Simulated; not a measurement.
# Cu on a two-dimensional sheet of Te₂Mo: a probe moved over the surface at fixed height, part 2 of 2

A grid of calculations on Cu on a two-dimensional sheet of Te₂Mo (3 atoms of substrate and one adsorbate in a 1 × 1 cell), to see where the energy is lowest and how it rises around there.

DFT PBE+D3(BJ), scalar-relativistic, plane waves, PAW.

**9. Grid point (0/6, 1/6) of the map's two axes**

Input file input.yaml:

```yaml
crystal:
  lattice:
    - [3.5038814607, 0.0, 0.0]
    - [-1.7519407303, 3.0344503568, 0.0]
    - [0.0, 0.0, 20.9338598484]
  atoms:
    - { symbol: Te, position: [0.3333333333, 0.6666666667, 0.1910779966] }
    - { symbol: Mo, position: [0.6666666667, 0.3333333333, 0.277871829] }
    - { symbol: Te, position: [0.3333333333, 0.6666666667, 0.3646656615] }
    - { symbol: Cu, position: [0.3333333333, 0.8333333333, 0.4840894093], spin: 1.0 }
basis:
  ecutwfc: 420
kpoints:
  mp_grid: { grid: [9, 9, 1] }
hamiltonian:
  xc: pbe
  pseudopotentials: { kind: paw, paw: { folder: soft_1 } }
  dispersion: d3bj
scf:
  occupations: { method: gaussian, width: 0.05 }
output:
  forces: true
  eigenvalues: true
  populations: true
magnetization:
  spin_polarized: true
efield:
  axis: 3
  dipole_correction: true
  ramp_width: 0.04
```

Run with:

```console
dft run input.yaml --threads 1 --pin off --max-ram 3072MiB --backend cpu --events-out ev --progress --plain --runs-dir out
```

Standard output, cut to the lines that bear on the results:

```text
[...]
WARN: the starting moments were not kept: the SCF closed with an absolute magnetisation of 1.0e-5 μB, where they sum to 1 μB in size (1 site). That is at most 0.1 of that sum. Measured as dr2_m measures the in/out step, that magnetisation stands 8.0e-12 eV from none, at or under the [...]
SCF converged after 19 iterations
Magnetization: -0.0000 μB (32.5000 up, 32.5000 down)
Absolute magnetization: 0.0000 μB (∫|ρ↑−ρ↓|, with the PAW one-centre terms)
Spin contamination: 0.0000 ħ² per cell (⟨S²⟩ above its minimum at these occupations)
Per-site moments (μB) at R_I (Å): [(7.132137731139652e-7, 1.1216382035631902), (-2.623903741261072e-6, 1.1216382035631902), (1.9672964101671912e-7, 1.0590115415873893), (-6.746793976736301e-7, 1.0590115415873893)]
Free energy (F): -25541.668483 eV
[...]
E sigma→0 (E₀):  -25541.667386 eV
Entropy (-TS):   -0.002193 eV (-0.548 meV/atom)
Fermi energy:    2.397217 eV
Dipole field:    D = -0.028671 V/Å  (p = -0.035266 e·Å, saw-weighted, corrected)
Work function:   Φ+ = 4.9453 eV   Φ− = 4.3451 eV
Levels:          The Fermi level and band energies are counted from a zero that moves with the ramp; work functions are not
[...]
--- Forces (eV/Å), atoms counted from 1 ---
  atom   1  Te     0.00009425    -0.00445429     0.00486931
  atom   2  Mo     0.01492504     0.02670649    -0.05168865
  atom   3  Te    -0.03999604     0.03332760     0.08795821
  atom   4  Cu     0.02497788    -0.05558174    -0.04114316
[...]
--- Band table (eV; the first three rows and the last of 82) ---
[...]
--- Löwdin populations: 4 sites ---
  site symbol       q [e]    m [muB]
     0     Te     15.8453     0.0000
     1     Mo     14.1114    -0.0000
     2     Te     15.8888     0.0000
     3     Cu     18.8670    -0.0000
  spilling = 0.004421 (of n_electrons = 65.000000)
```

Wall time 78 s (1 thread of AMD EPYC 7R13 (Zen 3), shared host); peak memory 0.82 GiB.

Read from this run: work function 4.95 eV (top face), 4.35 eV (bottom face); dipole along +c -0.035 e·Å per cell.

**10. Grid point (0/6, 3/6) of the map's two axes**

Changes to input.yaml since step 9:

```diff
@@ -9,3 +9,3 @@
     - { symbol: Te, position: [0.3333333333, 0.6666666667, 0.3646656615] }
-    - { symbol: Cu, position: [0.3333333333, 0.8333333333, 0.4840894093], spin: 1.0 }
+    - { symbol: Cu, position: [0.3333333333, 1.1666666667, 0.4840894093], spin: 1.0 }
 basis:
```

Run with:

```console
dft run input.yaml --threads 1 --pin off --max-ram 3072MiB --backend cpu --events-out ev --progress --plain --runs-dir out
```

Standard output, cut to the lines that bear on the results:

```text
Warning: RAYON_NUM_THREADS=1 ignored (pool sized by the plan → 1); use --threads N
[...]
Pseudopotentials: kind: paw
Pseudopotential: Te, paw, valence charge 16, recommended cutoff 420 eV (normal), <dir>
Pseudopotential: Mo, paw, valence charge 14, recommended cutoff 420 eV (normal), <dir>
Pseudopotential: Cu, paw, valence charge 19, recommended cutoff 420 eV (normal), <dir>
Functional definition: PBE
[...]
Crystal: 4 atoms, lattice volume = 222.576 Å³
Basis set: ecut = 420 eV, 4299 PW (Γ), exchange–correlation on 48×48×288 points (8 copies of the dense FFT grid, shifted against one another)
Bands: 40, of which v1, the nominal top of the filled ones, is band 33 counted from 1 (32 counted from 0)
Symmetry: 2 space group operations
k-points: 25 of 81 (time reversal used)
[...]
Starting moments: Σ|m| = 1 μB on 1 of 4 sites
[...]
WARN: the starting moments were not kept: the SCF closed with an absolute magnetisation of 1.0e-5 μB, where they sum to 1 μB in size (1 site). That is at most 0.1 of that sum. Measured as dr2_m measures the in/out step, that magnetisation stands 9.7e-12 eV from none, at or under the [...]
Per-site moments (μB) at R_I (Å): [(1.0876917284427874e-6, 1.121638203570002), (-4.524526999938413e-6, 1.121638203570002), (1.0098980507387396e-6, 1.1216382041470108), (-3.6707793314398993e-7, 1.2592603043270094)]
Free energy (F): -25541.559845 eV
[...]
E sigma→0 (E₀):  -25541.559111 eV
Entropy (-TS):   -0.001469 eV (-0.367 meV/atom)
Fermi energy:    2.296821 eV
Dipole field:    D = -0.022056 V/Å  (p = -0.027129 e·Å, saw-weighted, corrected)
Work function:   Φ+ = 4.9515 eV   Φ− = 4.4898 eV
Levels:          The Fermi level and band energies are counted from a zero that moves with the ramp; work functions are not
[...]
--- Forces (eV/Å), atoms counted from 1 ---
  atom   1  Te    -0.00574215    -0.00331523     0.01350852
  atom   2  Mo     0.09473982     0.05469806    -0.23188592
  atom   3  Te    -0.05766529    -0.03329307     0.50528125
  atom   4  Cu    -0.03133193    -0.01808950    -0.28689434
[...]
--- Band table (eV; the first three rows and the last of 50) ---
[...]
--- Löwdin populations: 4 sites ---
  site symbol       q [e]    m [muB]
     0     Te     15.8435     0.0000
     1     Mo     14.1065    -0.0000
     2     Te     15.9106     0.0000
     3     Cu     18.8686    -0.0000
  spilling = 0.004168 (of n_electrons = 65.000000)
```

Run time: 52 s. Hardware: 1 thread of AMD EPYC 7R13 (Zen 3), shared host; peak memory 0.69 GiB.

This gives work function 4.95 eV (top face), 4.49 eV (bottom face); dipole along +c -0.027 e·Å per cell.

**11. Point (2/6, 1/6) of the map's two axes**

Changes to input.yaml since step 10:

```diff
@@ -9,3 +9,3 @@
     - { symbol: Te, position: [0.3333333333, 0.6666666667, 0.3646656615] }
-    - { symbol: Cu, position: [0.3333333333, 1.1666666667, 0.4840894093], spin: 1.0 }
+    - { symbol: Cu, position: [0.6666666667, 0.8333333333, 0.4840894093], spin: 1.0 }
 basis:
```

Run with:

```console
dft run input.yaml --threads 1 --pin off --max-ram 3072MiB --backend cpu --events-out ev --progress --plain --runs-dir out
```

Standard output, cut to the lines that bear on the results:

```text
[...]
WARN: the starting moments were not kept: the SCF closed with an absolute magnetisation of 1.0e-5 μB, where they sum to 1 μB in size (1 site). That is at most 0.1 of that sum. Measured as dr2_m measures the in/out step, that magnetisation stands 9.2e-12 eV from none, at or under the [...]
SCF converged after 18 iterations
Magnetization: -0.0000 μB (32.5000 up, 32.5000 down)
Absolute magnetization: 0.0000 μB (∫|ρ↑−ρ↓|, with the PAW one-centre terms)
Spin contamination: 0.0000 ħ² per cell (⟨S²⟩ above its minimum at these occupations)
Per-site moments (μB) at R_I (Å): [(9.365158645034112e-7, 1.121638203570002), (-4.154392075961712e-6, 1.121638203570002), (7.168900434389255e-7, 1.1124581846232349), (-3.064227973443768e-7, 1.1124581846232349)]
Free energy (F): -25541.631471 eV
[...]
E sigma→0 (E₀):  -25541.630615 eV
Entropy (-TS):   -0.001713 eV (-0.428 meV/atom)
Fermi energy:    2.340817 eV
Dipole field:    D = -0.025248 V/Å  (p = -0.031056 e·Å, saw-weighted, corrected)
Work function:   Φ+ = 4.9514 eV   Φ− = 4.4228 eV
Levels:          The Fermi level and band energies are counted from a zero that moves with the ramp; work functions are not
[...]
--- Forces (eV/Å), atoms counted from 1 ---
  atom   1  Te    -0.00099078    -0.00057203     0.01209764
  atom   2  Mo    -0.02766801    -0.01597413    -0.14995250
  atom   3  Te     0.13099362     0.07562920     0.36909181
  atom   4  Cu    -0.10233532    -0.05908332    -0.23124312
[...]
--- Band table (eV; the first three rows and the last of 50) ---
[...]
--- Löwdin populations: 4 sites ---
  site symbol       q [e]    m [muB]
     0     Te     15.8442     0.0000
     1     Mo     14.1095    -0.0000
     2     Te     15.8962     0.0000
     3     Cu     18.8709    -0.0000
  spilling = 0.004295 (of n_electrons = 65.000000)
```

It took 46 s on 1 thread of AMD EPYC 7R13 (Zen 3), shared host; peak memory 0.68 GiB.

From the log: work function 4.95 eV (top face), 4.42 eV (bottom face); dipole along +c -0.031 e·Å per cell.

**12. Grid point (3/6, 2/6) of the map's two axes**

Changes to input.yaml since step 11:

```diff
@@ -9,3 +9,3 @@
     - { symbol: Te, position: [0.3333333333, 0.6666666667, 0.3646656615] }
-    - { symbol: Cu, position: [0.6666666667, 0.8333333333, 0.4840894093], spin: 1.0 }
+    - { symbol: Cu, position: [0.8333333333, 1.0, 0.4840894093], spin: 1.0 }
 basis:
```

Run with:

```console
dft run input.yaml --threads 1 --pin off --max-ram 3072MiB --backend cpu --events-out ev --progress --plain --runs-dir out
```

Standard output, cut to the lines that bear on the results:

```text
[...]
WARN: the starting moments were not kept: the SCF closed with an absolute magnetisation of 1.2e-5 μB, where they sum to 1 μB in size (1 site). That is at most 0.1 of that sum. Measured as dr2_m measures the in/out step, that magnetisation stands 1.4e-11 eV from none, at or under the [...]
SCF converged after 19 iterations
Magnetization: -0.0000 μB (32.5000 up, 32.5000 down)
Absolute magnetization: 0.0000 μB (∫|ρ↑−ρ↓|, with the PAW one-centre terms)
Spin contamination: 0.0000 ħ² per cell (⟨S²⟩ above its minimum at these occupations)
Per-site moments (μB) at R_I (Å): [(1.3386964843652183e-6, 1.1216382035631902), (-5.405809836481472e-6, 1.1216382035631902), (1.147264709947016e-6, 1.1216382041401987), (-1.8893848789289535e-7, 1.2123030754963449)]
Free energy (F): -25541.571012 eV
[...]
E sigma→0 (E₀):  -25541.570267 eV
Entropy (-TS):   -0.001489 eV (-0.372 meV/atom)
Fermi energy:    2.275529 eV
Dipole field:    D = -0.022155 V/Å  (p = -0.027251 e·Å, saw-weighted, corrected)
Work function:   Φ+ = 4.9708 eV   Φ− = 4.5070 eV
Levels:          The Fermi level and band energies are counted from a zero that moves with the ramp; work functions are not
[...]
--- Forces (eV/Å), atoms counted from 1 ---
  atom   1  Te     0.00130977    -0.00178323     0.01948284
  atom   2  Mo    -0.05807408     0.01853125    -0.25930884
  atom   3  Te     0.12194768     0.02919429     0.52068677
  atom   4  Cu    -0.06518480    -0.04594283    -0.28086997
[...]
--- Band table (eV; the first three rows and the last of 82) ---
[...]
--- Löwdin populations: 4 sites ---
  site symbol       q [e]    m [muB]
     0     Te     15.8431     0.0000
     1     Mo     14.1070    -0.0000
     2     Te     15.9048     0.0000
     3     Cu     18.8743    -0.0000
  spilling = 0.004166 (of n_electrons = 65.000000)
```

Run time: 85 s. Hardware: 1 thread of AMD EPYC 7R13 (Zen 3), shared host; peak memory 0.83 GiB.

From the log: work function 4.97 eV (top face), 4.51 eV (bottom face); dipole along +c -0.027 e·Å per cell.

**13. Energy over the grid**

10 points were computed, 26 more follow by symmetry. Energies in meV, from the lowest computed point:

| position of Cu4 along the second surface vector, from above Te3 ↓, position of Cu4 along the first surface vector, from above Te3 → | 0/6 | 1/6 | 2/6 | 3/6 | 4/6 | 5/6 |
| --- | --- | --- | --- | --- | --- | --- |
| 5/6 | 14 | 63 | 141 | 141 | 63 | 14 |
| 4/6 | 75 | 141 | 182 | 141 | 75 | 51 |
| 3/6 | 122 | 141 | 141 | 122 | 111 | 111 |
| 2/6 | 75 | 63 | 75 | 111 | 133 | 111 |
| 1/6 | 14 | 14 | 51 | 111 | 111 | 51 |
| 0/6 | 0 | 14 | 75 | 122 | 75 | 14 |

The dipole moment (e·Å) at each point:

| position of Cu4 along the second surface vector, from above Te3 ↓, position of Cu4 along the first surface vector, from above Te3 → | 0/6 | 1/6 | 2/6 | 3/6 | 4/6 | 5/6 |
| --- | --- | --- | --- | --- | --- | --- |
| 5/6 | −0.035 | −0.031 | −0.026 | −0.026 | −0.031 | −0.035 |
| 4/6 | −0.030 | −0.026 | −0.024 | −0.026 | −0.030 | −0.031 |
| 3/6 | −0.027 | −0.026 | −0.026 | −0.027 | −0.027 | −0.027 |
| 2/6 | −0.030 | −0.031 | −0.030 | −0.027 | −0.026 | −0.027 |
| 1/6 | −0.035 | −0.035 | −0.031 | −0.027 | −0.027 | −0.031 |
| 0/6 | −0.038 | −0.035 | −0.030 | −0.027 | −0.030 | −0.035 |

Energy (meV) at eleven even steps along the easiest path on the interpolated surface, from (0/6, 0/6) of the map's two axes: 0, 3, 13, 42, 83, 116, 109, 63, 24, 5, 0.

**14. Results**

What follows sums up all 2 parts.

| quantity | value |
| --- | --- |
| lowest point | the top site over a surface Te atom, (0/6, 0/6) of the map's two axes |
| highest computed point | (2/6, 4/6) of the map's two axes, 182 meV above the lowest |
| dipole moment (e·Å) | −0.038 at (0/6, 0/6) of the map's two axes to −0.024 at (2/6, 4/6) of the map's two axes; −0.038 at the lowest point |
| time for all points | 9.2 min on 1 thread, shared host |
| step 6, run with ecutwfc 51.4 Ry (against step 5) | -2.1 meV/atom |

The lowest computed point is at the top site over a surface Te atom, (0/6, 0/6) of the map's two axes. The grid shows no well of another kind. The highest computed point, a threefold hollow over a second-layer Mo atom, (2/6, 4/6) of the map's two axes, lies 182 meV above the lowest. On the interpolated surface the easiest way out of the lowest well to its copy in the next cell or period passes a barrier of about 120 meV. The host is rigid and the atom is kept to this plane, so wells and barriers of the map are not those of diffusion. Spin-orbit coupling is left out, which matters for the bands of Te.
